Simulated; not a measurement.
# MgSc2Br: one candidate of a structure search, part 4 of 4

Where does this trial cell of MgSc2Br go when cell and atoms are let free?

DFT PBE, scalar-relativistic, plane waves, PAW.

## 7. Variant: structure, occupations.method fermi_dirac, occupations.width 0.005, spin_polarized true

File input.yaml:

```yaml
crystal:
  lattice:
    - [1.7478867826, -5.7972881459, 0.0]
    - [1.7478867826, 5.7972881459, 0.0]
    - [0.0, 0.0, 8.7611030067]
  atoms:
    - { symbol: Mg, position: [0.4565236708, 0.5434763292, 0.75] }
    - { symbol: Mg, position: [0.5434763292, 0.4565236708, 0.25] }
    - { symbol: Sc, position: [0.1342402597, 0.8657597403, 0.9703315851] }
    - { symbol: Sc, position: [0.8657597403, 0.1342402597, 0.0296684149] }
    - { symbol: Sc, position: [0.8657597403, 0.1342402597, 0.4703315851] }
    - { symbol: Sc, position: [0.1342402597, 0.8657597403, 0.5296684149] }
    - { symbol: Br, position: [0.7242397575, 0.2757602425, 0.75] }
    - { symbol: Br, position: [0.2757602425, 0.7242397575, 0.25] }
basis:
  ecutwfc: 420
kpoints:
  mp_grid: { grid: [12, 12, 4] }
hamiltonian:
  xc: pbe
scf:
  occupations: { method: fermi_dirac, width: 0.005 }
output:
  forces: true
  eigenvalues: true
  stress: true
magnetization:
  spin_polarized: true
```

Command:

```sh
dft run input.yaml --threads 1 --pin off --max-ram 2560MiB --backend cpu --events-out ev --progress --plain --runs-dir out
```

The program printed (excerpt; [...] marks lines left out):

```text
Warning: RAYON_NUM_THREADS=1 ignored (pool sized by the plan → 1); use --threads N
band count auto-derived: 49 (N_el = 78.0; filled up to band 39; 47 by the electrons, moments and atoms)
[...]
Pseudopotentials: kind: paw
Pseudopotential: Mg, paw, valence charge 10, recommended cutoff 420 eV (normal), Mg.paw
Pseudopotential: Sc, paw, valence charge 11, recommended cutoff 420 eV (normal), Sc.paw
[...]
  atom   5  Sc     0.00000000     0.00328983     0.00144832
  atom   6  Sc    -0.00000000    -0.00328983    -0.00144832
  atom   7  Br     0.00000000     0.00225382     0.00000000
  atom   8  Br     0.00000000    -0.00225382     0.00000000
[...]
--- Stress (GPa, compression-positive) ---
       -0.015995       0.000000       0.000000
        0.000000      -0.037688       0.000000
        0.000000       0.000000       0.008375
  P = ⅓ Tr σ = -0.0151 GPa (-0.151 kbar)
--- Band table (eV; the first three rows and the last of 258) ---
[...]
```

It took 4.4 min on 1 thread of Arm Neoverse N1, shared host; peak memory 1.5 GiB.

```tsv
run	ending	energy change	pressure (GPa)	gap (eV)	force (eV/Å)	cycles	time
step 6	converged	0	0.0	0.00	0.00	-	8.9 min
variant	converged	0.0 meV/atom (σ→0)	0.0	0.00	0.00	14	4.4 min
```


## 8. What came out

This closing draws on all 4 parts. Changes of volume or cell count from the first structure of part 1.

```
                              quantity                                                                       value
symmetry at the end (tolerance 0.05 Å)                                                   space group Cmcm (No. 63)
                     conventional cell  a = 3.496 Å, b = 11.595 Å, c = 8.761 Å, α = 90.00°, β = 90.00°, γ = 90.00°
                                volume                                                               22.19 Å³/atom
              energy over the elements                                                               -0.37 eV/atom
                       gap on the mesh                                                                none (metal)
```

In words: The space group Cmcm (No. 63) is kept, and the volume per atom shrinks by 6.5 % from the first guess. It lies below the elements, which doesn't yet make it stable: competing phases were not computed in this session. No finished test with a distortion of lower symmetry is shown, so the end may be a saddle point. Other magnetic orders were not searched.
